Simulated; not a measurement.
**GeB2C3: what a guessed cell relaxes into**

Aim: relax a trial structure of GeB2C3 and see where it ends.

Computed with an electronic-structure code (DFT PBE, scalar-relativistic, plane waves, PAW, unless a step's input says otherwise).

## (1) The starting structure

The structure is hexagonal, space group P6/mmm (No. 191). Conventional cell: a = 5.185 Å, b = 5.185 Å, c = 3.048 Å, α = 90.00°, β = 90.00°, γ = 120.00°. Around Ge (site symmetry 6/mmm) lie 6 B at 2.99 Å and 12 C at 3.01 Å and 2 Ge at 3.05 Å. Around B (site symmetry -6m2) lie 6 C at 2.14 Å and 3 Ge at 2.99 Å and 3 B at 2.99 Å. C (site symmetry mmm) has 4 B at 2.14 Å and 4 C at 2.59 Å and 4 Ge at 3.01 Å in its first shell of neighbours.

Coordinates:

```cif
data_structure
_symmetry_space_group_name_H-M 'P6/mmm'
_symmetry_Int_Tables_number 191
_cell_length_a 5.1849
_cell_length_b 5.1849
_cell_length_c 3.0477
_cell_angle_alpha 90.000
_cell_angle_beta 90.000
_cell_angle_gamma 120.000
_cell_volume 70.96
loop_
_atom_site_label
_atom_site_type_symbol
_atom_site_symmetry_multiplicity
_atom_site_Wyckoff_symbol
_atom_site_fract_x
_atom_site_fract_y
_atom_site_fract_z
_atom_site_occupancy
Ge1 Ge 1 b 0.00000 0.00000 0.50000 1
B1 B 2 d 0.33333 0.66667 0.50000 1
C1 C 3 f 0.00000 0.50000 0.00000 1
```

The cell is invented: species swapped into a database cell of TmB2Rh3 (P6/mmm, No. 191), with Ge on the Tm sites and C on the Rh sites. Lengths come from tabulated atomic sizes and are only a guess.

## (2) The guess as it stands, on a coarse mesh

Input file input.yaml:

```yaml
crystal:
  lattice:
    - [5.18490342, 0.0, 0.0]
    - [-2.59245171, 4.49025808, 0.0]
    - [0.0, 0.0, 3.0477401]
  atoms:
    - { symbol: Ge, position: [0.0, 0.0, 0.5] }
    - { symbol: B, position: [0.33333333, 0.66666667, 0.5] }
    - { symbol: B, position: [0.66666667, 0.33333333, 0.5] }
    - { symbol: C, position: [0.0, 0.5, 0.0] }
    - { symbol: C, position: [0.5, 0.0, 0.0] }
    - { symbol: C, position: [0.5, 0.5, 0.0] }
basis:
  ecutwfc: 420
kpoints:
  mp_grid: { grid: [6, 6, 6] }
hamiltonian:
  xc: pbe
scf:
  occupations: { method: gaussian, width: 0.1 }
  lower_state_search: "off"
output:
  forces: true
  stress: true
  eigenvalues: true
```

Command:

```
$ dft run input.yaml --threads 1 --pin off --max-ram 2560MiB --backend cpu --events-out ev --progress --plain --runs-dir out
```

Output, shortened:

```text
Warning: RAYON_NUM_THREADS=1 ignored (pool sized by the plan → 1); use --threads N
[...]
Pseudopotentials: kind: paw
Pseudopotential: Ge, paw, valence charge 14, recommended cutoff 420 eV (normal), Ge.paw
Pseudopotential: B, paw, valence charge 3, recommended cutoff 420 eV (normal), B.paw
Pseudopotential: C, paw, valence charge 4, recommended cutoff 420 eV (normal), C.paw
Functional definition: PBE
[...]
Crystal: 6 atoms, lattice volume = 70.956 Å³
Basis set: ecut = 420 eV, 1361 PW (Γ), exchange–correlation on 72×72×48 points (8 copies of the dense FFT grid, shifted against one another)
Bands: 22, of which v1, the nominal top of the filled ones, is band 16 counted from 1 (15 counted from 0)
Symmetry: 24 space group operations
Space group: P6/mmm (ITA 191), of the structure as read, at distance tolerance 4.1e-5 Å
k-points: 28 of 216
[...]
SCF iter   1: F=—  HF=-5343.406854 eV  |F-HF|=—  |Δ(HF+E_count)|=         —  Δρ=3.44e-3  dr2=1.48e-2  ethr=1.77e-3  ⟨swp⟩=5.2  Hψ=2381  notcnv=0
[...]
SCF iter   7: F=-5343.404313 eV  HF=-5343.404313 eV  |F-HF|=2.74e-9  |Δ(HF+E_count)|=   1.01e-8  Δρ=3.59e-6  dr2=7.92e-9  ethr=3.13e-10  ⟨swp⟩=6.3  Hψ=2328  notcnv=0
[...]
SCF converged after 7 iterations
Free energy (F): -5343.404313 eV
[...]
E sigma→0 (E₀):  -5343.395923 eV
Entropy (-TS):   -0.016782 eV (-2.797 meV/atom)
Fermi energy:    7.103186 eV
[...]
--- Forces (eV/Å), atoms counted from 1 ---
  atom   1  Ge     0.00000000     0.00000000     0.00000000
  atom   2  B     -0.00000000    -0.00000000     0.00000000
  atom   3  B      0.00000000     0.00000000    -0.00000000
  atom   4  C      0.00000000     0.00000000     0.00000000
  atom   5  C      0.00000000    -0.00000000     0.00000000
  atom   6  C      0.00000000     0.00000000     0.00000000
[...]
--- Stress (GPa, compression-positive) ---
      -25.310706      -0.000000       0.000000
       -0.000000     -25.310706      -0.000000
        0.000000      -0.000000     -45.254297
  P = ⅓ Tr σ = -31.9586 GPa (-319.586 kbar)
--- Band table (eV; the first three rows and the last of 28) ---
  k-point 0: bands = ["-17.9509", "-17.9509", "-17.9392", "-17.8960", "-17.8960", "-6.9551", "-2.2210", "-2.2210", "-1.0187", "-0.3280", "2.1081", "2.1081", "4.6110", "8.3121", "8.4866", "8.4866", "8.5733", "8.5733", "9.4714", "10.3884", "11.5357", "11.5357"]
[...]
```

It took 4.4 s on 1 thread of Arm Neoverse N1, shared host; peak memory 0.34 GiB.

From the probe: pressure -32.0 GPa, largest force 0.00 eV/Å, gap on this mesh none (metal). A guess like this is first relaxed loosely on the coarse mesh.

## (3) Rough relaxation on the coarse mesh

input.yaml, as its differences from that of step 2:

```diff
@@ -25 +25,6 @@
   eigenvalues: true
+relax:
+  adjacent_minimum: "off"
+  f_tol: 0.04
+  max_steps: 70
+  cell: { stress_tol: 0.4 }
```

Command:

```
$ dft run input.yaml --threads 1 --pin off --max-ram 2560MiB --backend cpu --events-out ev --progress --plain --runs-dir out
```

Output:

```text
Warning: RAYON_NUM_THREADS=1 ignored (pool sized by the plan → 1); use --threads N
Engine: dft, aarch64-unknown-linux-gnu
Pseudopotentials: kind: paw
Pseudopotential: Ge, paw, valence charge 14, recommended cutoff 420 eV (normal), Ge.paw
Pseudopotential: B, paw, valence charge 3, recommended cutoff 420 eV (normal), B.paw
Pseudopotential: C, paw, valence charge 4, recommended cutoff 420 eV (normal), C.paw
Functional definition: PBE
  parameter kappa = 0.804
  parameter beta = 0.06672455060314922
  exchange = pbe_x(kappa = kappa, mu = beta*pi^2/3)
  correlation = pbe_c(beta = beta)
Crystal: 6 atoms, lattice volume = 70.956 Å³
Basis set: ecut = 420 eV, 1361 PW (Γ), exchange–correlation on 72×72×48 points (8 copies of the dense FFT grid, shifted against one another)
Bands: 22, of which v1, the nominal top of the filled ones, is band 16 counted from 1 (15 counted from 0)
Symmetry: 24 space group operations
Space group: P6/mmm (ITA 191), of the structure as read, at distance tolerance 4.1e-5 Å
k-points: 28 of 216
Non-local potential: Ge, projectors of the file, l = 0: 2, l = 1: 2, l = 2: 3, l = 3: 1
Non-local potential: B, projectors of the file, l = 0: 2, l = 1: 2, l = 2: 1
Non-local potential: C, projectors of the file, l = 0: 2, l = 1: 2, l = 2: 1
PAW form: soft (Blöchl's): semilocal exchange-correlation on the pseudo side does not see the compensation charge
PAW one-centre angular grid: Ge, 590 points (default); XC on 64 Gauss nodes
PAW one-centre angular grid: B, 110 points (default); XC on 64 Gauss nodes
PAW one-centre angular grid: C, 110 points (default); XC on 64 Gauss nodes
Initial density: superposition of atomic densities (neutral atoms: chi_scale 0, normalization atom), corrected by the library's trained network
Initial wavefunctions: pseudopotential atomic-orbital guess
Functional: x = pbe(κ = 0.804, μ = 0.2195149727645171), c = pbe(β = 0.06672455060314922)
SCF iter   1: F=—  HF=-5343.406856 eV  |F-HF|=—  |Δ(HF+E_count)|=         —  Δρ=3.44e-3  dr2=1.48e-2  ethr=1.77e-3  ⟨swp⟩=5.2  Hψ=2381  notcnv=0
preconditioner: auto → none  [metal: Δε(μ)=0.052 eV  Ē_g=7.696 eV  σ=0.100 eV  W_gap=0.28  n_scr=8 (ndim 8)  ℏωp=20.7 eV  f_vac=0.000  D(μ)=3.20/eV (n_scr^D=32)  sad-step TF]
SCF iter   2: F=—  HF=-5343.405312 eV  |F-HF|=—  |Δ(HF+E_count)|=   1.54e-3  Δρ=2.39e-3  dr2=8.63e-3  ethr=4.62e-5  ⟨swp⟩=1.0  Hψ=840  notcnv=0
SCF iter   3: F=—  HF=-5343.404299 eV  |F-HF|=—  |Δ(HF+E_count)|=   1.01e-3  Δρ=4.30e-4  dr2=9.70e-5  ethr=2.70e-5  ⟨swp⟩=1.8  Hψ=653  notcnv=0
SCF iter   4: F=—  HF=-5343.404323 eV  |F-HF|=—  |Δ(HF+E_count)|=   2.41e-5  Δρ=1.80e-4  dr2=2.87e-5  ethr=3.03e-7  ⟨swp⟩=2.0  Hψ=1023  notcnv=0
SCF iter   5: F=—  HF=-5343.404312 eV  |F-HF|=—  |Δ(HF+E_count)|=   1.03e-5  Δρ=5.00e-5  dr2=1.57e-6  ethr=8.96e-8  ⟨swp⟩=2.0  Hψ=1011  notcnv=0
SCF iter   6: F=—  HF=-5343.404313 eV  |F-HF|=—  |Δ(HF+E_count)|=   8.68e-7  Δρ=1.18e-5  dr2=1.39e-7  ethr=4.91e-9  ⟨swp⟩=2.8  Hψ=1045  notcnv=0
SCF iter   7: F=-5343.404313 eV  HF=-5343.404313 eV  |F-HF|=3.00e-9  |Δ(HF+E_count)|=   1.09e-8  Δρ=3.60e-6  dr2=8.10e-9  ethr=3.13e-10  ⟨swp⟩=6.3  Hψ=2329  notcnv=0
SCF 1 converged in 7 iterations: F = -5343.404313 eV  dr2 = 8.10e-9
relax step   1: F+E_penalty+E_count = -5343.40431333 eV  Δ(F+E_penalty+E_count) = +0.000e0 eV  max|allowed force component| = 2.087e-17 eV/Å  Δτ_max = 0.0000 Å  P = -31.959 GPa  Ω = 70.956 Å³  (7 SCF iters, dr2 threshold 1.00e-7 eV, accepted)
Crystal: 6 atoms, lattice volume = 63.922 Å³
Basis set: ecut = 420 eV, 1263 PW (Γ), exchange–correlation on 72×72×48 points (8 copies of the dense FFT grid, shifted against one another)
Initial density: handed on by an earlier stage of this run
Initial wavefunctions: those handed on with the density
iter 1 solved again at ethr=1.89e-4 eV; its pass at ethr=3.10e-3 eV (dr2=6.05e-2 eV) is discarded
SCF iter   1: F=—  HF=-5344.869532 eV  |F-HF|=—  |Δ(HF+E_count)|=         —  Δρ=7.82e-3  dr2=6.05e-2  ethr=1.89e-4  ⟨swp⟩=1.0  Hψ=3510  notcnv=0
preconditioner: auto → none  [metal: Δε(μ)=0.088 eV  Ē_g=14.206 eV  σ=0.100 eV  W_gap=0.44  n_scr=8 (ndim 8)  ℏωp=26.3 eV  f_vac=0.000  D(μ)=3.12/eV (n_scr^D=32)]
SCF iter   2: F=—  HF=-5344.857852 eV  |F-HF|=—  |Δ(HF+E_count)|=   1.17e-2  Δρ=2.98e-3  dr2=5.53e-3  ethr=1.89e-4  ⟨swp⟩=1.1  Hψ=621  notcnv=0
SCF iter   3: F=—  HF=-5344.856762 eV  |F-HF|=—  |Δ(HF+E_count)|=   1.09e-3  Δρ=6.89e-4  dr2=4.41e-4  ethr=1.73e-5  ⟨swp⟩=2.2  Hψ=836  notcnv=0
SCF iter   4: F=—  HF=-5344.856701 eV  |F-HF|=—  |Δ(HF+E_count)|=   6.12e-5  Δρ=1.89e-4  dr2=2.15e-5  ethr=1.38e-6  ⟨swp⟩=2.0  Hψ=867  notcnv=0
SCF iter   5: F=—  HF=-5344.856706 eV  |F-HF|=—  |Δ(HF+E_count)|=   5.49e-6  Δρ=4.93e-5  dr2=6.95e-7  ethr=6.72e-8  ⟨swp⟩=2.2  Hψ=891  notcnv=0
SCF iter   6: F=-5344.856707 eV  HF=-5344.856708 eV  |F-HF|=1.31e-7  |Δ(HF+E_count)|=   1.01e-6  Δρ=1.47e-5  dr2=6.61e-8  ethr=1.87e-9  ⟨swp⟩=5.2  Hψ=2566  notcnv=0
SCF 2 converged in 6 iterations: F = -5344.856707 eV  dr2 = 6.61e-8
relax step   2: F+E_penalty+E_count = -5344.85670737 eV  Δ(F+E_penalty+E_count) = -1.452e0 eV  max|allowed force component| = 8.674e-18 eV/Å  Δτ_max = 0.0000 Å  P = -28.344 GPa  Ω = 63.922 Å³  energy of the carried Pulay correction = +1.089e-2 eV  (6 SCF iters, dr2 threshold 6.00e-7 eV, accepted)
Crystal: 6 atoms, lattice volume = 56.453 Å³
Basis set: ecut = 420 eV, 1119 PW (Γ), exchange–correlation on 72×72×48 points (8 copies of the dense FFT grid, shifted against one another)
iter 1 solved again at ethr=3.38e-4 eV; its pass at ethr=3.10e-3 eV (dr2=1.08e-1 eV) is discarded
SCF iter   1: F=—  HF=-5346.057982 eV  |F-HF|=—  |Δ(HF+E_count)|=         —  Δρ=1.09e-2  dr2=1.08e-1  ethr=3.38e-4  ⟨swp⟩=1.0  Hψ=3564  notcnv=0
preconditioner: auto → none  [insulator: Δε(μ)=0.130 eV  Ē_g=14.796 eV  σ=0.100 eV  W_gap=0.64  n_scr=8 (ndim 8)  ℏωp=28.0 eV  f_vac=0.000  D(μ)=1.74/eV (n_scr^D=8)  ε∞_Penn≈4.6]
SCF iter   2: F=—  HF=-5346.033715 eV  |F-HF|=—  |Δ(HF+E_count)|=   2.43e-2  Δρ=3.78e-3  dr2=8.84e-3  ethr=3.38e-4  ⟨swp⟩=1.9  Hψ=679  notcnv=0
SCF iter   3: F=—  HF=-5346.031709 eV  |F-HF|=—  |Δ(HF+E_count)|=   2.01e-3  Δρ=5.90e-4  dr2=1.28e-4  ethr=2.76e-5  ⟨swp⟩=2.2  Hψ=825  notcnv=0
SCF iter   4: F=—  HF=-5346.031741 eV  |F-HF|=—  |Δ(HF+E_count)|=   3.19e-5  Δρ=1.71e-4  dr2=1.71e-5  ethr=4.01e-7  ⟨swp⟩=2.0  Hψ=897  notcnv=0
SCF iter   5: F=—  HF=-5346.031741 eV  |F-HF|=—  |Δ(HF+E_count)|=   4.97e-7  Δρ=4.66e-5  dr2=6.71e-7  ethr=5.35e-8  ⟨swp⟩=2.0  Hψ=898  notcnv=0
SCF iter   6: F=-5346.031741 eV  HF=-5346.031741 eV  |F-HF|=1.14e-7  |Δ(HF+E_count)|=   5.18e-7  Δρ=1.00e-5  dr2=8.43e-8  ethr=1.87e-9  ⟨swp⟩=5.2  Hψ=2599  notcnv=0
the search or the solves at the SCF's close seem to have found levels that the self-consistency loop had missed (the run counts 1). By its estimate they hold under 1e-12 electrons; where the run keeps them, the occupations were computed again with them
SCF 3 converged in 6 iterations: F = -5346.031741 eV  dr2 = 8.43e-8
relax step   3: F+E_penalty+E_count = -5346.03174096 eV  Δ(F+E_penalty+E_count) = -1.175e0 eV  max|allowed force component| = 2.776e-17 eV/Å  Δτ_max = 0.0000 Å  P = -18.289 GPa  Ω = 56.453 Å³  energy of the carried Pulay correction = +2.374e-2 eV  (6 SCF iters, dr2 threshold 6.00e-7 eV, accepted)
[... 11 lines left out ...]
relax step   4: F+E_penalty+E_count = -5346.47013874 eV  Δ(F+E_penalty+E_count) = -4.384e-1 eV  max|allowed force component| = 2.043e-17 eV/Å  Δτ_max = 0.0000 Å  P = +2.990 GPa  Ω = 48.787 Å³  energy of the carried Pulay correction = +3.851e-2 eV  (6 SCF iters, dr2 threshold 6.00e-7 eV, accepted)
[... 12 lines left out ...]
relax step   5: F+E_penalty+E_count = -5346.47687455 eV  Δ(F+E_penalty+E_count) = -6.736e-3 eV  max|allowed force component| = 1.451e-16 eV/Å  Δτ_max = 0.0000 Å  P = +0.176 GPa  Ω = 49.579 Å³  energy of the carried Pulay correction = +3.690e-2 eV  (6 SCF iters, dr2 threshold 6.00e-7 eV, accepted)
[... 13 lines left out ...]
relax step   6: F+E_penalty+E_count = -5346.47683845 eV  Δ(F+E_penalty+E_count) = +3.609e-5 eV  max|allowed force component| = 1.342e-16 eV/Å  Δτ_max = 0.0000 Å  P = -0.016 GPa  Ω = 49.618 Å³  energy of the carried Pulay correction = +3.682e-2 eV  (6 SCF iters, dr2 threshold 5.95e-7 eV, accepted)
[... 12 lines left out ...]
relax step   7: F+E_penalty+E_count = -5346.46609434 eV  Δ(F+E_penalty+E_count) = +1.074e-2 eV  max|allowed force component| = 1.245e-16 eV/Å  Δτ_max = 0.0000 Å  P = -0.296 GPa  Ω = 49.618 Å³  stress off target by 4.21e-1 GPa  SCF on the basis re-selected at this cell (its energy is not comparable with the rows above)  (6 SCF iters)
[... 14 lines left out ...]
relax step   8: F+E_penalty+E_count = -5346.46634472 eV  Δ(F+E_penalty+E_count) = -2.504e-4 eV  max|allowed force component| = 1.546e-16 eV/Å  Δτ_max = 0.0000 Å  P = +0.006 GPa  Ω = 49.541 Å³  energy of the carried Pulay correction = +1.788e-4 eV  (6 SCF iters, dr2 threshold 4.43e-7 eV, accepted)
iter 1 solved again at ethr=6.36e-8 eV; its pass at ethr=3.10e-3 eV (dr2=2.04e-5 eV) is discarded
SCF iter   1: F=—  HF=-5346.466144 eV  |F-HF|=—  |Δ(HF+E_count)|=         —  Δρ=7.99e-6  dr2=5.24e-9  ethr=6.36e-8  ⟨swp⟩=2.8  Hψ=4051  notcnv=0
preconditioner: auto → none  [insulator: Δε(μ)=0.163 eV  Ē_g=15.546 eV  σ=0.100 eV  W_gap=0.63  n_scr=8 (ndim 8)  ℏωp=29.8 eV  f_vac=0.000  D(μ)=0.97/eV (n_scr^D=6)  ε∞_Penn≈4.7]
SCF iter   2: F=—  HF=-5346.466150 eV  |F-HF|=—  |Δ(HF+E_count)|=   6.10e-6  Δρ=4.04e-6  dr2=9.09e-10  ethr=1.64e-11  ⟨swp⟩=2.4  Hψ=1088  notcnv=0
iter 3 did not close the SCF: its close was put off for the readings that it lacked (scf_convergence_deferred on its scf_iter line)
SCF iter   3: F=-5346.466150 eV  HF=-5346.466150 eV  |F-HF|=1.02e-10  |Δ(HF+E_count)|=   3.50e-9  Δρ=7.23e-7  dr2=3.91e-11  ethr=2.84e-12  ⟨swp⟩=2.1  Hψ=954  notcnv=0
iter 4 did not close the SCF: its close was put off for the readings that it lacked (scf_convergence_deferred on its scf_iter line)
SCF iter   4: F=-5346.466150 eV  HF=-5346.466150 eV  |F-HF|=5.46e-12  |Δ(HF+E_count)|=  1.16e-10  Δρ=1.20e-7  dr2=3.38e-12  ethr=1.00e-12  ⟨swp⟩=2.1  Hψ=747  notcnv=0
iter 5 did not close the SCF: its close was put off for the readings that it lacked (scf_convergence_deferred on its scf_iter line)
SCF iter   5: F=-5346.466150 eV  HF=-5346.466150 eV  |F-HF|=9.09e-13  |Δ(HF+E_count)|=  9.09e-13  Δρ=4.85e-8  dr2=3.80e-13  ethr=1.00e-12  ⟨swp⟩=1.0  Hψ=616  notcnv=0
iter 6 did not close the SCF: its close was put off for the readings that it lacked (scf_convergence_deferred on its scf_iter line)
SCF iter   6: F=-5346.466150 eV  HF=-5346.466150 eV  |F-HF|=3.64e-12  |Δ(HF+E_count)|=  9.09e-13  Δρ=1.25e-8  dr2=3.38e-14  ethr=1.00e-12  ⟨swp⟩=1.0  Hψ=616  notcnv=0
SCF iter   7: F=-5346.466150 eV  HF=-5346.466150 eV  |F-HF|=1.82e-12  |Δ(HF+E_count)|=  1.82e-12  Δρ=2.99e-9  dr2=3.74e-15  ethr=1.00e-12  ⟨swp⟩=1.0  Hψ=1344  notcnv=0
SCF 9 converged in 7 iterations: F = -5346.466150 eV  dr2 = 3.74e-15
relax step   9: F+E_penalty+E_count = -5346.46614990 eV  Δ(F+E_penalty+E_count) = +1.948e-4 eV  max|allowed force component| = 1.496e-16 eV/Å  Δτ_max = 0.0000 Å  P = +0.002 GPa  Ω = 49.541 Å³  stress off target by 4.69e-3 GPa  SCF on the basis re-selected at this cell (its energy is not comparable with the rows above)  (7 SCF iters)
basis re-selected at this cell: Δ(F+E_penalty+E_count) = +1.948e-4 eV, ΔP = -0.004 GPa vs the last step (what re-selecting the basis moved, of the pressure what is left beyond the Pulay correction that the steps carried, after the strain that the cell walked since its last selection, with what the two solves' SCF thresholds leave and, on support functions, any second-order correction that the steps lacked; it is no measure of the basis error at this ecutwfc). This SCF's stress stands 4.69e-3 GPa from its target on what of the cell is left free (relax.cell.stress_tol is 4.00e-1 GPa) and its largest allowed force component is 1.50e-16 eV/Å (relax.f_tol is 4.00e-2 eV/Å): within both
SCF converged after 7 iterations
Free energy (F): -5346.466150 eV
Harris-Foulkes:  -5346.466150 eV  (|F-HF|=1.82e-12)
Internal energy: -5346.461324 eV  (E = F + TS)
E sigma→0 (E₀):  -5346.463737 eV
Entropy (-TS):   -0.004826 eV (-0.804 meV/atom)
Fermi energy:    12.154204 eV
--- Per-component energies (eV) ---
  E_band       = -13.205225
  E_kinetic    = 451.006365
  E_local      = -2362.149141  (includes V_loc(G=0)·N_el)
  E_nonlocal   = 521.388022
  E_hartree    = 1007.482504
  E_xc         = -280.747262
  E_vxc        = -315.334298  (∫ρ·V_xc dr)
  E_paw        = -2465.076399  (= ΣΔE_a)
  E_vpaw       = -323.081630  (= ΣTr[D̂ρ^β])
  E_aug_tail   = 0.000448  (compensation charges beyond the density's cutoff)
  E_ewald      = -2218.365861
  E_smearing   = -0.004826  (= −TS)
  E_closure    = 0.000000  (closes the sum)
  Σ components = -5346.466150   (vs F -5346.466150, Δ=0.00e0)
--- Forces (eV/Å), atoms counted from 1 ---
  atom   1  Ge     0.00000000     0.00000000     0.00000000
  atom   2  B      0.00000000     0.00000000     0.00000000
  atom   3  B     -0.00000000    -0.00000000    -0.00000000
  atom   4  C     -0.00000000     0.00000000     0.00000000
  atom   5  C     -0.00000000    -0.00000000    -0.00000000
  atom   6  C     -0.00000000    -0.00000000     0.00000000
  max |Σ_I F_I| component: 4.63e-18 eV/Å
--- Stress (GPa, compression-positive) ---
        0.004690       0.000000      -0.000000
        0.000000       0.004690      -0.000000
       -0.000000      -0.000000      -0.003430
  P = ⅓ Tr σ = 0.0020 GPa (0.020 kbar)
--- Band table (eV; the first three rows and the last of 28) ---
  k-point 0: bands = ["-12.9890", "-12.9139", "-12.9139", "-12.8092", "-12.8092", "-5.5189", "1.0755", "1.0755", "1.3734", "4.1356", "4.5058", "4.5058", "8.7918", "13.6254", "13.6254", "14.0437", "14.0437", "14.9709", "16.2243", "16.5962", "18.9651", "18.9651"]
  k-point 1: bands = ["-12.9277", "-12.9102", "-12.9102", "-12.8340", "-12.8340", "-5.0433", "1.5354", "1.5354", "1.7032", "4.4689", "5.0625", "5.0625", "6.6008", "11.7788", "11.7788", "13.8281", "14.0727", "14.0727", "15.1708", "17.1813", "17.1813", "17.2401"]
  k-point 2: bands = ["-12.9028", "-12.9028", "-12.8831", "-12.8831", "-12.8050", "-3.6703", "2.4355", "2.5371", "2.8969", "2.8969", "6.5705", "6.6705", "6.6705", "8.3046", "8.3046", "10.7814", "13.0758", "13.4265", "13.4265", "15.2856", "15.2856", "15.6077"]
  k-point 27: bands = ["-12.9092", "-12.9092", "-12.8974", "-12.8974", "-12.7414", "-0.4225", "-0.4225", "2.3679", "2.3679", "3.0572", "3.5939", "8.4842", "8.7655", "8.7655", "8.8000", "12.3823", "12.3823", "13.5878", "13.5878", "14.2224", "15.0742", "16.0384"]
--- Relaxed structure (7 steps of the walk, 7 accepted, 2 SCFs on fresh bases) ---
  F+E_penalty+E_count = -5346.46614990 eV   max|allowed force component| = 1.496e-16 eV/Å   (the final SCF, on the basis selected at the relaxed cell)
  cell:  # Å, volume = 49.5406 Å³
    - [4.641819155090449, -5.759475851293078e-34, 0.0]
    - [-2.3209095775452244, 4.019933308081548, -1.9411207153238725e-17]
    - [0.0, -1.3175259281364111e-17, 2.6549375605710437]
  atoms:
    - { symbol: Ge, position: [0.0, 0.0, 0.5] }
    - { symbol: B, position: [0.33333333333333337, 0.6666666666666667, 0.5] }
    - { symbol: B, position: [0.6666666666666667, 0.33333333333333337, 0.5] }
    - { symbol: C, position: [-5.990713686104596e-36, 0.5, 0.0] }
    - { symbol: C, position: [0.5, 9.375897515029673e-35, 5.48542242114458e-38] }
    - { symbol: C, position: [0.5, 0.5, 0.0] }
```

Wall time 40 s (1 thread of Arm Neoverse N1, shared host); peak memory 0.35 GiB.

The steps of the relaxation:

| step | energy from step 1 (eV/cell) | largest force component (eV/Å) | pressure (GPa) | volume (Å³) |
| --- | --- | --- | --- | --- |
| 1 | 0.0000 | 0.0000 | -31.96 | 70.96 |
| 2 | -1.4524 | 0.0000 | -28.34 | 63.92 |
| 3 | -2.6274 | 0.0000 | -18.29 | 56.45 |
| 4 | -3.0658 | 0.0000 | 2.99 | 48.79 |
| 5 | -3.0726 | 0.0000 | 0.18 | 49.58 |
| 6 | -3.0725 | 0.0000 | -0.02 | 49.62 |
| 7 | -3.0618 | 0.0000 | -0.30 | 49.62 |
| 8 | -3.0620 | 0.0000 | 0.01 | 49.54 |
| 9 | -3.0618 | 0.0000 | 0.00 | 49.54 |

Step 1 is the start. Steps 7, 9 each repeat the geometry before them on a plane-wave basis chosen anew, so the energy can jump there without any move.

|  | before | after | change |
| --- | --- | --- | --- |
| a (Å) | 5.185 | 4.642 | -10.5 % |
| b (Å) | 5.185 | 4.642 | -10.5 % |
| c (Å) | 3.048 | 2.655 | -12.9 % |
| volume (Å³/atom) | 11.83 | 8.26 | -30.2 % |
| shortest distance (Å) | 2.136 | 1.886 | -11.7 % |
| space group (0.01 Å) | P6/mmm | P6/mmm | same |

Forces and stress were held to the start's 24 operations: a distortion of lower symmetry was not tested.

(Continued in part 2 of 2.)
